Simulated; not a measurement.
# Ru: response to strain

Aim: deform Ru (zz strain of +1 %) and compute stress, forces and field gradients with LAPW, PAW and all-electron datasets made for the crystal.

Computed with an electronic-structure code (DFT PBE, scalar-relativistic, unless a step's input says otherwise).

## (1) The starting structure

The structure is hexagonal, space group P6_3/mmc (No. 194). Conventional cell: a = 2.706 Å, b = 2.706 Å, c = 4.282 Å, α = 90.00°, β = 90.00°, γ = 120.00°. Around Ru (site symmetry -6m2) lie 12 Ru at 2.65 to 2.71 Å.

As a file:

```xyz
2
Lattice="2.7058 0.0000 0.0000 -1.3529 2.3433 0.0000 0.0000 0.0000 4.2819" Properties=species:S:1:pos:R:3 pbc="T T T"
Ru    0.0000    1.5622    1.0705
Ru    1.3529    0.7811    3.2114
```

Atoms are numbered in the order of the input: Ru1, Ru2.

## (2) The deformed structure

Space group P6_3/mmc before, P6_3/mmc after.

## (3) Full-potential LAPW

input.yaml reads:

```yaml
crystal:
  lattice:
    - [2.7057993342, 0.0, 0.0]
    - [-1.3528996671, 2.343290961, 0.0]
    - [0.0, 0.0, 4.324719]
  atoms:
    - { symbol: Ru, position: [0.3333333333, 0.6666666667, 0.25] }
    - { symbol: Ru, position: [0.6666666667, 0.3333333333, 0.75] }
kpoints:
  mp_grid: { grid: [14, 14, 8] }
  band_path:
    path:
      - [0.0, 0.0, 0.0]
      - [0.5, 0.0, 0.0]
      - [0.3333333333, 0.3333333333, 0.0]
      - [0.0, 0.0, 0.0]
      - [0.0, 0.0, 0.5]
      - [0.5, 0.0, 0.5]
      - [0.3333333333, 0.3333333333, 0.5]
      - [0.0, 0.0, 0.5]
      - [0.5, 0.0, 0.5]
    npoints: 5
scf:
  occupations: { method: fermi_dirac, width: 0.03 }
hamiltonian:
  xc: pbe
  pseudopotentials: { kind: all_electron, lapw: { basis_error: 0.0005 } }
output:
  forces: true
  stress: true
  eigenvalues: true
```

The run is started by

```sh
$ dft run input.yaml --threads 1 --pin off --max-ram 3072MiB --backend cpu --events-out ev --progress --plain --runs-dir out
```

What it wrote, shortened:

```text
LAPW: plane waves up to 8.832 Å⁻¹, error target 5.0e-4 eV per atom; small_component_spin mean_spin; Ru in spheres of 1.334 Å, 32 of its electrons in bands, Dirac shells []
[...]
Pseudopotentials: kind: all_electron
Pseudopotential: Ru, LAPW, valence charge 32, Koelling and Harmon's equation, gaussian nucleus
Functional definition: PBE
[...]
Crystal: 2 atoms, lattice volume = 27.421 Å³
Basis set: ecut = 297.184027026485 eV, 313 PW (Γ), exchange–correlation at level 2
Bands: 39, of which v1, the nominal top of the filled ones, is band 32 counted from 1 (31 counted from 0)
Symmetry: 24 space group operations
Space group: P63/mmc (ITA 194), of the structure as read, at distance tolerance 3.0e-5 Å
k-points: 120 of 1568
[...]
SCF iter   1: F=—  HF=-246591.582647 eV  |F-HF|=—  |Δ(HF+E_count)|=         —  Δρ=4.79e-2  dr2=3.10e-1  ethr=4.82e-4  ⟨swp⟩=2.5  Hψ=28807  notcnv=0
[...]
SCF iter   8: F=-246590.361694 eV  HF=-246590.361694 eV  |F-HF|=5.65e-8  |Δ(HF+E_count)|=   2.04e-7  Δρ=1.45e-5  dr2=6.10e-8  ethr=8.22e-10  ⟨swp⟩=2.0  Hψ=13592  notcnv=0
[...]
NSCF: frozen V_eff on 41 k-points
SCF converged after 8 iterations
Free energy (F): -246590.361694 eV
[...]
E sigma→0 (E₀):  -246590.358222 eV
Entropy (-TS):   -0.006944 eV (-3.472 meV/atom)
Fermi energy:    25.443861 eV
[...]
--- Forces (eV/Å), atoms counted from 1 ---
  atom   1  Ru    -0.00000000     0.00000000     0.00000000
  atom   2  Ru     0.00000000    -0.00000000     0.00000000
[...]
--- Stress (GPa, compression-positive) ---
        3.312642       0.000000       0.000000
        0.000000       3.312642       0.000000
        0.000000       0.000000      -3.104966
  P = ⅓ Tr σ = 1.1734 GPa (11.734 kbar)
--- Band table (eV; the first three rows and the last of 120) ---
[...]
```

It took 26 s on 1 thread of Intel Xeon 6975P-C (Granite Rapids), shared host; peak memory 0.57 GiB.

This run gives: pressure 1.17 GPa; no gap.

## (4) PAW with frozen cores

input.yaml reads:

```yaml
crystal:
  lattice:
    - [2.7057993342, 0.0, 0.0]
    - [-1.3528996671, 2.343290961, 0.0]
    - [0.0, 0.0, 4.324719]
  atoms:
    - { symbol: Ru, position: [0.3333333333, 0.6666666667, 0.25] }
    - { symbol: Ru, position: [0.6666666667, 0.3333333333, 0.75] }
kpoints:
  mp_grid: { grid: [14, 14, 8] }
scf:
  occupations: { method: fermi_dirac, width: 0.03 }
hamiltonian:
  xc: pbe
  pseudopotentials: { kind: paw }
output:
  forces: true
  stress: true
  eigenvalues: true
  efg: { contact_densities: true }
```

The run is started by

```sh
$ dft run input.yaml --threads 1 --pin off --max-ram 3072MiB --backend cpu --events-out ev --progress --plain --runs-dir out
```

What it wrote, shortened:

```text
Ru: output.efg is read without spin–orbit coupling, which moves field gradients at and beside such atoms by some per cent and up to a factor of two; PAW files take it under magnetization.noncollinear and magnetization.spin_orbit
[...]
Pseudopotentials: kind: paw
Pseudopotential: Ru, paw, valence charge 16, recommended cutoff 420 eV (normal)
[... 1 set-up line as earlier in the session ...]
[...]
Crystal: 2 atoms, lattice volume = 27.421 Å³
Basis set: ecut = 420 eV, 537 PW (Γ), exchange–correlation on 40×40×60 points (8 copies of the dense FFT grid, shifted against one another)
Bands: 20, of which v1, the nominal top of the filled ones, is band 16 counted from 1 (15 counted from 0)
[... 2 set-up lines as earlier in the session ...]
k-points: 120 of 1568
[...]
  atom   2  Ru    -0.00000000    -0.00000000     0.00000000
[...]
--- Stress (GPa, compression-positive) ---
        3.368416      -0.000000       0.000000
        0.000000       3.368416       0.000000
        0.000000       0.000000      -3.027853
  P = ⅓ Tr σ = 1.2363 GPa (12.363 kbar)
--- PAW observables at the nuclei: V_zz in 10²¹ V/m², potentials from the cell's mean, atoms counted from 1 ---
  atom   1  Ru V_zz =    -0.564135   η = 0.0000   by run symmetry: allowed
            electrostatic potential = -6805.175704 V   contact ρ = 719497.722957 e/Å³
  atom   2  Ru V_zz =    -0.564135   η = 0.0000   by run symmetry: allowed
            electrostatic potential = -6805.175704 V   contact ρ = 719497.722957 e/Å³
--- Band table (eV; the first three rows and the last of 120) ---
  k-point 0: bands = ["-49.8722", "-49.6826", "-20.3341", "-19.4236", "-19.4236", "-19.2667", "-19.2667", "-19.2473", "15.3139", "17.1230", "20.6952", "20.6952", "20.7609", "21.3434", "21.3434", "21.9444", "21.9444", "24.4063", "24.4087", "24.4087"]
[...]
```

It took 2.2 s on 1 thread of Intel Xeon 6975P-C (Granite Rapids), shared host; peak memory 0.42 GiB.

In short: pressure 1.24 GPa; no gap; Vzz Ru1 -0.56 (η = 0.00) (10²¹ V/m²).

## (5) Datasets made for this crystal

input.yaml, as its differences from that of step 4:

```diff
@@ -14,3 +14,3 @@
   xc: pbe
-  pseudopotentials: { kind: paw }
+  pseudopotentials: { kind: all_electron, datasets: crystal }
 output:
```

The run is started by

```sh
$ dft run input.yaml --threads 1 --pin off --max-ram 3072MiB --backend cpu --events-out ev --progress --plain --runs-dir out
```

What it wrote, shortened:

```text
[...]
band count auto-derived: 13 (N_el = 16.0; filled up to band 8; 12 by the electrons, moments and atoms)
Ru: output.efg is read without spin–orbit coupling, which moves field gradients at and beside such atoms by some per cent and up to a factor of two; PAW files take it under magnetization.noncollinear and magnetization.spin_orbit
[...]
[... 1 set-up line as earlier in the session ...]
Pseudopotential: Ru, paw, valence charge 16, recommended cutoff 320 eV (normal), Koelling and Harmon's equation, gaussian nucleus
[... 1 set-up line as earlier in the session ...]
[...]
Crystal: 2 atoms, lattice volume = 27.421 Å³
Basis set: ecut = 320 eV, 349 PW (Γ), exchange–correlation on 32×32×54 points (8 copies of the dense FFT grid, shifted against one another)
Bands: 13, of which v1, the nominal top of the filled ones, is band 8 counted from 1 (7 counted from 0)
[... 1 set-up line as earlier in the session ...]
[...]
  atom   1  Ru    -0.00000000     0.00000000     0.00000000
  atom   2  Ru    -0.00000000    -0.00000000     0.00000000
[...]
--- Stress (GPa, compression-positive) ---
        3.313022       0.000000       0.000000
        0.000000       3.313022       0.000000
        0.000000       0.000000      -3.104243
  P = ⅓ Tr σ = 1.1739 GPa (11.739 kbar)
  It holds what live shells' own plane waves past their cutoff add
--- PAW observables at the nuclei: V_zz in 10²¹ V/m², potentials from the cell's mean, atoms counted from 1 ---
  atom   1  Ru V_zz =    -0.645325   η = 0.0000   by run symmetry: allowed
            electrostatic potential = -6805.354269 V   contact ρ = 719532.926573 e/Å³
  atom   2  Ru V_zz =    -0.645325   η = 0.0000   by run symmetry: allowed
            electrostatic potential = -6805.354269 V   contact ρ = 719532.926573 e/Å³
--- Band table (eV; the first three rows and the last of 120) ---
  k-point 0: bands = ["17.5318", "19.3422", "22.9159", "22.9159", "22.9818", "23.5640", "23.5640", "24.1651", "24.1651", "26.6209", "26.6288"]
[...]
```

Wall time 9.1 s (1 thread of Intel Xeon 6975P-C (Granite Rapids), shared host); peak memory 0.56 GiB.

Read from it: pressure 1.17 GPa; no gap; Vzz Ru1 -0.65 (η = 0.00) (10²¹ V/m²).

## (6) Stress and forces compared

Stress (GPa, compression positive):

```csv
method,xx,yy,zz,yz,xz,xy
LAPW,3.31,3.31,-3.10,0.00,0.00,0.00
PAW,3.37,3.37,-3.03,0.00,0.00,0.00
crystal datasets,3.31,3.31,-3.10,0.00,0.00,0.00
```

| method | pressure (GPa) | Vzz Ru1 (10²¹ V/m²) | SCF cycles, all passes |
| --- | --- | --- | --- |
| LAPW | 1.17 | – | 8 |
| PAW | 1.24 | -0.56 | 6 |
| crystal datasets | 1.17 | -0.65 | 8 |

## (7) Outcome

| quantity | value |
| --- | --- |
| pressure | LAPW 1.17, PAW 1.24, crystal datasets 1.17 GPa |
| largest shear or deviatoric stress (LAPW) | 4.28 GPa |

In words: The largest part of the stress beyond the pressure is 4.28 GPa in size, in the zz component; the atoms are carried along and not relaxed. No run of the undeformed cell stands beside it, so the pressure holds what the given cell had before the change. PAW: stress within 0.08 GPa of LAPW. Crystal datasets: stress within 0.01 GPa of LAPW.
